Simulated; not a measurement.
# CaSi: electron–phonon coupling

The task, for CaSi: relax to small forces and stress and compute electron–phonon coupling and what follows from it.

Method: DFT PBE, scalar-relativistic, plane waves, PAW.

1 further run of the same task is left out (set aside as unsound or not needed).

### Step 1. The system as given

Symmetry: Cmcm, No. 63, orthorhombic system. The conventional cell has a = 4.536 Å, b = 10.759 Å, c = 3.896 Å, α = 90.00°, β = 90.00°, γ = 90.00°. Ca (site symmetry m2m) is surrounded by 7 Si at 3.08 to 3.19 Å. Around Si (site symmetry m2m) lie 2 Si at 2.45 Å and 7 Ca at 3.08 to 3.19 Å.

Structure file:

```cif
data_structure
_symmetry_space_group_name_H-M 'P 1'
_symmetry_Int_Tables_number 1
_cell_length_a 5.8381
_cell_length_b 5.8381
_cell_length_c 3.8962
_cell_angle_alpha 90.000
_cell_angle_beta 90.000
_cell_angle_gamma 134.278
_cell_volume 95.08
loop_
_atom_site_label
_atom_site_type_symbol
_atom_site_fract_x
_atom_site_fract_y
_atom_site_fract_z
_atom_site_occupancy
Ca1 Ca 0.63929 0.36071 0.25000 1
Ca2 Ca 0.36071 0.63929 0.75000 1
Si1 Si 0.93088 0.06912 0.25000 1
Si2 Si 0.06912 0.93088 0.75000 1
```

This cell was relaxed beforehand with the same method: volume 23.77 Å³/atom, gap on the mesh none (metal).

### Step 2. A stricter relaxation, with the smearing for a metal

Response functions are second derivatives at a minimum, so forces and stress are first brought close to zero on the mesh and occupations that the response runs use.

input.yaml reads:

```yaml
crystal:
  lattice:
    - [2.2680899315, -5.3795320718, 0.0]
    - [2.2680899315, 5.3795320718, 0.0]
    - [0.0, 0.0, 3.8961767811]
  atoms:
    - { symbol: Ca, position: [0.6392866928, 0.3607133072, 0.25] }
    - { symbol: Ca, position: [0.3607133072, 0.6392866928, 0.75] }
    - { symbol: Si, position: [0.9308840036, 0.0691159964, 0.25] }
    - { symbol: Si, position: [0.0691159964, 0.9308840036, 0.75] }
basis:
  ecutwfc: 420
kpoints:
  mp_grid: { grid: [12, 12, 12] }
hamiltonian:
  xc: pbe
scf:
  occupations: { method: fermi_dirac, width: 0.15 }
output:
  forces: true
  stress: true
  eigenvalues: true
relax:
  adjacent_minimum: "off"
  f_tol: 0.001
  max_steps: 60
  cell: { stress_tol: 0.01 }
```

Launch:

```
$ dft run input.yaml --threads 8 --pin off --max-ram 22528MiB --backend cpu --events-out ev --progress --plain --runs-dir out
```

The program printed:

```text
Warning: RAYON_NUM_THREADS=8 ignored (pool sized by the plan → 8); use --threads N
Engine: dft, x86_64-unknown-linux-gnu
Pseudopotentials: kind: paw
Pseudopotential: Ca, paw, valence charge 10, recommended cutoff 420 eV (normal), Ca.paw
Pseudopotential: Si, paw, valence charge 4, recommended cutoff 420 eV (normal), Si.paw
Functional definition: PBE
  parameter kappa = 0.804
  parameter beta = 0.06672455060314922
  exchange = pbe_x(kappa = kappa, mu = beta*pi^2/3)
  correlation = pbe_c(beta = beta)
Crystal: 4 atoms, lattice volume = 95.077 Å³
Basis set: ecut = 420 eV, 1855 PW (Γ), exchange–correlation on 80×80×54 points (8 copies of the dense FFT grid, shifted against one another)
Bands: 18, of which v1, the nominal top of the filled ones, is band 14 counted from 1 (13 counted from 0)
Symmetry: 8 space group operations
Space group: Cmcm (ITA 63), of the structure as read, at distance tolerance 4.6e-5 Å
k-points: 301 of 1728
Non-local potential: Ca, projectors of the file, l = 0: 3, l = 1: 2, l = 2: 2
Non-local potential: Si, projectors of the file, l = 0: 2, l = 1: 2, l = 2: 2
PAW form: soft (Blöchl's): semilocal exchange-correlation on the pseudo side does not see the compensation charge
PAW one-centre angular grid: Ca, 110 points (default); XC on 64 Gauss nodes
PAW one-centre angular grid: Si, 110 points (default); XC on 64 Gauss nodes
Initial density: superposition of atomic densities (neutral atoms: chi_scale 0, normalization atom), corrected by the library's trained network
Initial wavefunctions: pseudopotential atomic-orbital guess
Functional: x = pbe(κ = 0.804, μ = 0.2195149727645171), c = pbe(β = 0.06672455060314922)
SCF iter   1: F=—  HF=-4907.581489 eV  |F-HF|=—  |Δ(HF+E_count)|=         —  Δρ=2.01e-3  dr2=1.25e-2  ethr=1.77e-3  ⟨swp⟩=7.8  Hψ=32757  notcnv=0
preconditioner: auto → Kerker (q_TF=auto, 2.225 Å⁻¹)  [metal: Δε(μ)=0.011 eV  Ē_g=5.670 eV  σ=0.150 eV  W_gap=0.02  n_scr=20 (ndim 8)  ℏωp=13.2 eV  f_vac=0.000  D(μ)=1.69/eV (n_scr^D=8)]
SCF iter   2: F=—  HF=-4907.580039 eV  |F-HF|=—  |Δ(HF+E_count)|=   1.45e-3  Δρ=1.18e-3  dr2=4.21e-3  ethr=4.48e-5  ⟨swp⟩=1.7  Hψ=8266  notcnv=0
SCF iter   3: F=—  HF=-4907.579171 eV  |F-HF|=—  |Δ(HF+E_count)|=   8.69e-4  Δρ=1.83e-4  dr2=6.93e-5  ethr=1.50e-5  ⟨swp⟩=2.0  Hψ=7105  notcnv=0
SCF iter   4: F=—  HF=-4907.579160 eV  |F-HF|=—  |Δ(HF+E_count)|=   1.09e-5  Δρ=6.03e-5  dr2=1.02e-5  ethr=2.48e-7  ⟨swp⟩=2.3  Hψ=7743  notcnv=0
SCF iter   5: F=—  HF=-4907.579158 eV  |F-HF|=—  |Δ(HF+E_count)|=   1.27e-6  Δρ=2.09e-5  dr2=1.27e-6  ethr=3.63e-8  ⟨swp⟩=2.7  Hψ=9049  notcnv=0
SCF iter   6: F=-4907.579158 eV  HF=-4907.579158 eV  |F-HF|=3.56e-8  |Δ(HF+E_count)|=   2.33e-7  Δρ=5.96e-6  dr2=8.78e-8  ethr=3.57e-10  ⟨swp⟩=4.3  Hψ=27957  notcnv=0
SCF 1 converged in 6 iterations: F = -4907.579158 eV  dr2 = 8.78e-8
relax step   1: F+E_penalty+E_count = -4907.57915818 eV  Δ(F+E_penalty+E_count) = +0.000e0 eV  max|allowed force component| = 1.179e-2 eV/Å  Δτ_max = 0.0000 Å  P = +0.020 GPa  Ω = 95.077 Å³  (6 SCF iters, dr2 threshold 1.00e-7 eV, accepted)
Crystal: 4 atoms, lattice volume = 95.079 Å³
Basis set: ecut = 420 eV, 1857 PW (Γ), exchange–correlation on 80×80×54 points (8 copies of the dense FFT grid, shifted against one another)
Initial density: handed on by an earlier stage of this run
Initial wavefunctions: those handed on with the density
iter 1 solved again at ethr=4.47e-7 eV; its pass at ethr=3.10e-3 eV (dr2=1.25e-4 eV) is discarded
SCF iter   1: F=—  HF=-4907.579274 eV  |F-HF|=—  |Δ(HF+E_count)|=         —  Δρ=2.25e-4  dr2=1.49e-4  ethr=4.47e-7  ⟨swp⟩=2.5  Hψ=36686  notcnv=0
preconditioner: auto → Kerker (q_TF=auto, 2.225 Å⁻¹)  [metal: Δε(μ)=0.012 eV  Ē_g=5.702 eV  σ=0.150 eV  W_gap=0.02  n_scr=20 (ndim 8)  ℏωp=13.2 eV  f_vac=0.000  D(μ)=1.67/eV (n_scr^D=8)]
SCF iter   2: F=—  HF=-4907.579251 eV  |F-HF|=—  |Δ(HF+E_count)|=   2.27e-5  Δρ=1.32e-4  dr2=5.50e-5  ethr=4.47e-7  ⟨swp⟩=1.4  Hψ=6266  notcnv=0
SCF iter   3: F=—  HF=-4907.579233 eV  |F-HF|=—  |Δ(HF+E_count)|=   1.86e-5  Δρ=2.63e-5  dr2=2.72e-6  ethr=1.96e-7  ⟨swp⟩=2.1  Hψ=6770  notcnv=0
SCF iter   4: F=—  HF=-4907.579232 eV  |F-HF|=—  |Δ(HF+E_count)|=   3.96e-7  Δρ=1.13e-5  dr2=2.03e-7  ethr=9.71e-9  ⟨swp⟩=2.4  Hψ=8421  notcnv=0
SCF iter   5: F=-4907.579232 eV  HF=-4907.579232 eV  |F-HF|=4.76e-9  |Δ(HF+E_count)|=   2.72e-9  Δρ=2.82e-6  dr2=1.27e-8  ethr=1.30e-10  ⟨swp⟩=5.5  Hψ=23870  notcnv=0
SCF 2 converged in 5 iterations: F = -4907.579232 eV  dr2 = 1.27e-8
relax step   2: F+E_penalty+E_count = -4907.57923246 eV  Δ(F+E_penalty+E_count) = -7.428e-5 eV  max|allowed force component| = 7.618e-3 eV/Å  Δτ_max = 0.0036 Å  P = +0.006 GPa  Ω = 95.079 Å³  energy of the carried Pulay correction = -2.291e-7 eV  (5 SCF iters, dr2 threshold 3.63e-8 eV, accepted)
Crystal: 4 atoms, lattice volume = 95.106 Å³
iter 1 solved again at ethr=6.94e-8 eV; its pass at ethr=3.10e-3 eV (dr2=1.94e-5 eV) is discarded
SCF iter   1: F=—  HF=-4907.579251 eV  |F-HF|=—  |Δ(HF+E_count)|=         —  Δρ=8.14e-5  dr2=2.37e-5  ethr=6.94e-8  ⟨swp⟩=2.3  Hψ=33508  notcnv=0
preconditioner: auto → Kerker (q_TF=auto, 2.225 Å⁻¹)  [metal: Δε(μ)=0.011 eV  Ē_g=5.704 eV  σ=0.150 eV  W_gap=0.02  n_scr=20 (ndim 8)  ℏωp=13.2 eV  f_vac=0.000  D(μ)=1.66/eV (n_scr^D=8)]
SCF iter   2: F=—  HF=-4907.579244 eV  |F-HF|=—  |Δ(HF+E_count)|=   7.64e-6  Δρ=4.94e-5  dr2=9.58e-6  ethr=6.94e-8  ⟨swp⟩=1.1  Hψ=5557  notcnv=0
SCF iter   3: F=—  HF=-4907.579242 eV  |F-HF|=—  |Δ(HF+E_count)|=   1.89e-6  Δρ=7.60e-6  dr2=1.30e-7  ethr=3.42e-8  ⟨swp⟩=2.1  Hψ=7074  notcnv=0
SCF iter   4: F=—  HF=-4907.579242 eV  |F-HF|=—  |Δ(HF+E_count)|=   7.18e-8  Δρ=3.31e-6  dr2=1.43e-8  ethr=4.63e-10  ⟨swp⟩=2.3  Hψ=9331  notcnv=0
SCF iter   5: F=-4907.579242 eV  HF=-4907.579242 eV  |F-HF|=5.46e-11  |Δ(HF+E_count)|=  2.97e-10  Δρ=5.79e-7  dr2=5.24e-10  ethr=1.30e-11  ⟨swp⟩=4.0  Hψ=19065  notcnv=0
SCF 3 converged in 5 iterations: F = -4907.579242 eV  dr2 = 5.24e-10
relax step   3: F+E_penalty+E_count = -4907.57924184 eV  Δ(F+E_penalty+E_count) = -9.375e-6 eV  max|allowed force component| = 2.981e-4 eV/Å  Δτ_max = 0.0013 Å  P = -0.002 GPa  Ω = 95.106 Å³  energy of the carried Pulay correction = -2.388e-6 eV  (5 SCF iters, dr2 threshold 3.63e-9 eV, accepted)
Initial wavefunctions: pseudopotential atomic-orbital guess (no wavefunctions were taken with the density)
iter 1 solved again at ethr=2.23e-7 eV; its pass at ethr=3.10e-3 eV (dr2=6.24e-5 eV) is discarded
SCF iter   1: F=—  HF=-4907.579249 eV  |F-HF|=—  |Δ(HF+E_count)|=         —  Δρ=2.35e-6  dr2=9.92e-10  ethr=2.23e-7  ⟨swp⟩=3.1  Hψ=47262  notcnv=0
eigensolver tolerance schedule: the retry pair's looser diagonalisation over-reported the residual by 62871.62 of it (diagonalisation noise at an unbounded share of the residual, at the tolerance the schedule requests for it); recorded, not acted on — ethr = c·dr2/N_el stays at c = 1.0e-1
preconditioner: auto → Kerker (q_TF=auto, 2.225 Å⁻¹)  [metal: Δε(μ)=0.012 eV  Ē_g=5.703 eV  σ=0.150 eV  W_gap=0.02  n_scr=20 (ndim 8)  ℏωp=13.2 eV  f_vac=0.000  D(μ)=1.67/eV (n_scr^D=8)]
SCF iter   2: F=—  HF=-4907.579245 eV  |F-HF|=—  |Δ(HF+E_count)|=   3.98e-6  Δρ=1.19e-6  dr2=3.19e-10  ethr=3.54e-12  ⟨swp⟩=3.3  Hψ=14460  notcnv=0
SCF iter   3: F=—  HF=-4907.579245 eV  |F-HF|=—  |Δ(HF+E_count)|=   8.22e-9  Δρ=4.81e-7  dr2=1.24e-10  ethr=1.14e-12  ⟨swp⟩=1.0  Hψ=5478  notcnv=0
SCF iter   4: F=—  HF=-4907.579245 eV  |F-HF|=—  |Δ(HF+E_count)|=   1.22e-9  Δρ=1.13e-7  dr2=1.32e-11  ethr=1.00e-12  ⟨swp⟩=1.0  Hψ=5451  notcnv=0
SCF iter   5: F=-4907.579245 eV  HF=-4907.579245 eV  |F-HF|=0.00e0  |Δ(HF+E_count)|=  6.28e-11  Δρ=4.62e-8  dr2=1.28e-12  ethr=1.00e-12  ⟨swp⟩=4.3  Hψ=23622  notcnv=0
SCF 4 converged in 5 iterations: F = -4907.579245 eV  dr2 = 1.28e-12
relax step   4: F+E_penalty+E_count = -4907.57924485 eV  Δ(F+E_penalty+E_count) = -3.009e-6 eV  max|allowed force component| = 2.950e-4 eV/Å  Δτ_max = 0.0000 Å  P = -0.002 GPa  Ω = 95.106 Å³  stress off target by 3.81e-3 GPa  SCF on the basis re-selected at this cell (its energy is not comparable with the rows above)  (5 SCF iters)
basis re-selected at this cell: Δ(F+E_penalty+E_count) = -3.009e-6 eV, ΔP = +0.000 GPa vs the last step (what re-selecting the basis moved, of the pressure what is left beyond the Pulay correction that the steps carried, after the strain that the cell walked since its last selection, with what the two solves' SCF thresholds leave and, on support functions, any second-order correction that the steps lacked; it is no measure of the basis error at this ecutwfc). This SCF's stress stands 3.81e-3 GPa from its target on what of the cell is left free (relax.cell.stress_tol is 1.00e-2 GPa) and its largest allowed force component is 2.95e-4 eV/Å (relax.f_tol is 1.00e-3 eV/Å): within both
SCF converged after 5 iterations
Free energy (F): -4907.579245 eV
Harris-Foulkes:  -4907.579245 eV  (|F-HF|=0.00e0)
Internal energy: -4907.455644 eV  (E = F + TS)
E sigma→0 (E₀):  -4907.517444 eV
Entropy (-TS):   -0.123601 eV (-30.900 meV/atom)
Fermi energy:    7.582178 eV
--- Per-component energies (eV) ---
  E_band       = -263.094717
  E_kinetic    = 637.187627
  E_local      = -1566.221277  (includes V_loc(G=0)·N_el)
  E_nonlocal   = 178.735200
  E_hartree    = 528.825161
  E_xc         = -385.447680
  E_vxc        = -436.709793  (∫ρ·V_xc dr)
  E_paw        = -2741.964945  (= ΣΔE_a)
  E_vpaw       = -133.736790  (= ΣTr[D̂ρ^β])
  E_aug_tail   = 0.000000  (compensation charges beyond the density's cutoff)
  E_ewald      = -1558.569731
  E_smearing   = -0.123601  (= −TS)
  E_closure    = 0.000000  (closes the sum)
  Σ components = -4907.579245   (vs F -4907.579245, Δ=0.00e0)
--- Forces (eV/Å), atoms counted from 1 ---
  atom   1  Ca    -0.00000000     0.00018603     0.00000000
  atom   2  Ca     0.00000000    -0.00018603    -0.00000000
  atom   3  Si    -0.00000000    -0.00029496    -0.00000000
  atom   4  Si     0.00000000     0.00029496     0.00000000
  max |Σ_I F_I| component: 3.47e-18 eV/Å
--- Stress (GPa, compression-positive) ---
       -0.003806       0.000000      -0.000000
        0.000000      -0.000876       0.000000
       -0.000000       0.000000      -0.000333
  P = ⅓ Tr σ = -0.0017 GPa (-0.017 kbar)
--- Band table (eV; the first three rows and the last of 301) ---
  k-point 0: bands = ["-33.4094", "-33.3805", "-14.5628", "-14.4694", "-14.4376", "-14.4143", "-14.3683", "-14.3349", "-2.5550", "2.3219", "4.9995", "5.3426", "5.8593", "7.3604", "8.4481", "8.5765", "10.4399", "10.7017"]
  k-point 1: bands = ["-33.4085", "-33.3807", "-14.5589", "-14.4681", "-14.4374", "-14.4192", "-14.3708", "-14.3425", "-2.4885", "2.3214", "5.0544", "5.3156", "5.3705", "7.8731", "8.3976", "8.4568", "10.2835", "10.5654"]
  k-point 2: bands = ["-33.4061", "-33.3811", "-14.5479", "-14.4645", "-14.4370", "-14.4324", "-14.3786", "-14.3634", "-2.2903", "2.2507", "4.5390", "5.2100", "5.4539", "7.9914", "8.3894", "8.5801", "9.8311", "9.9507"]
  k-point 300: bands = ["-33.3896", "-33.3896", "-14.5507", "-14.5507", "-14.4426", "-14.4426", "-14.3732", "-14.3732", "-0.1190", "-0.1190", "4.1879", "4.1879", "6.5334", "6.5334", "8.7506", "8.7506", "10.0500", "10.0500"]
--- Relaxed structure (3 steps of the walk, 3 accepted, 1 SCFs on fresh bases) ---
  F+E_penalty+E_count = -4907.57924485 eV   max|allowed force component| = 2.950e-4 eV/Å   (the final SCF, on the basis selected at the relaxed cell)
  cell:  # Å, volume = 95.1062 Å³
    - [2.266826254593273, -5.38727522596606, 0.0]
    - [2.266826254593273, 5.38727522596606, 0.0]
    - [0.0, 0.0, 3.89396039369742]
  atoms:
    - { symbol: Ca, position: [0.6394983485418221, 0.3605016514581777, 0.25000000000000006] }
    - { symbol: Ca, position: [0.3605016514581777, 0.6394983485418221, 0.7500000000000001] }
    - { symbol: Si, position: [0.9309066510590556, 0.06909334894094449, 0.25000000000000006] }
    - { symbol: Si, position: [0.06909334894094449, 0.9309066510590556, 0.7500000000000001] }
```

It took 8.5 s on 8 threads of AMD EPYC 9R14 (Zen 4), shared host; peak memory 0.85 GiB.

Step by step:

| step | energy from step 1 (eV/cell) | largest force component (eV/Å) | pressure (GPa) | volume (Å³) |
| --- | --- | --- | --- | --- |
| 1 | 0.0000 | 0.0118 | 0.02 | 95.08 |
| 2 | -0.0001 | 0.0076 | 0.01 | 95.08 |
| 3 | -0.0001 | 0.0003 | 0.00 | 95.11 |
| 4 | -0.0001 | 0.0003 | 0.00 | 95.11 |

Step 1 is the start. Step 4 repeats the geometry before it on a plane-wave basis chosen anew for that cell, so its energy need not be comparable with the rows above.

Lengths and angles in the start's conventional setting:

|  | before | after | change |
| --- | --- | --- | --- |
| a (Å) | 4.536 | 4.534 | -0.1 % |
| b (Å) | 10.759 | 10.775 | +0.1 % |
| c (Å) | 3.896 | 3.894 | -0.1 % |
| volume (Å³/atom) | 23.77 | 23.78 | 0.0 % |
| shortest distance (Å) | 2.451 | 2.451 | 0.0 % |
| space group (0.01 Å) | Cmcm | Cmcm | same |

Forces and stress were held to the start's 8 operations: a distortion of lower symmetry was not tested.

(Continued in part 2 of 2.)
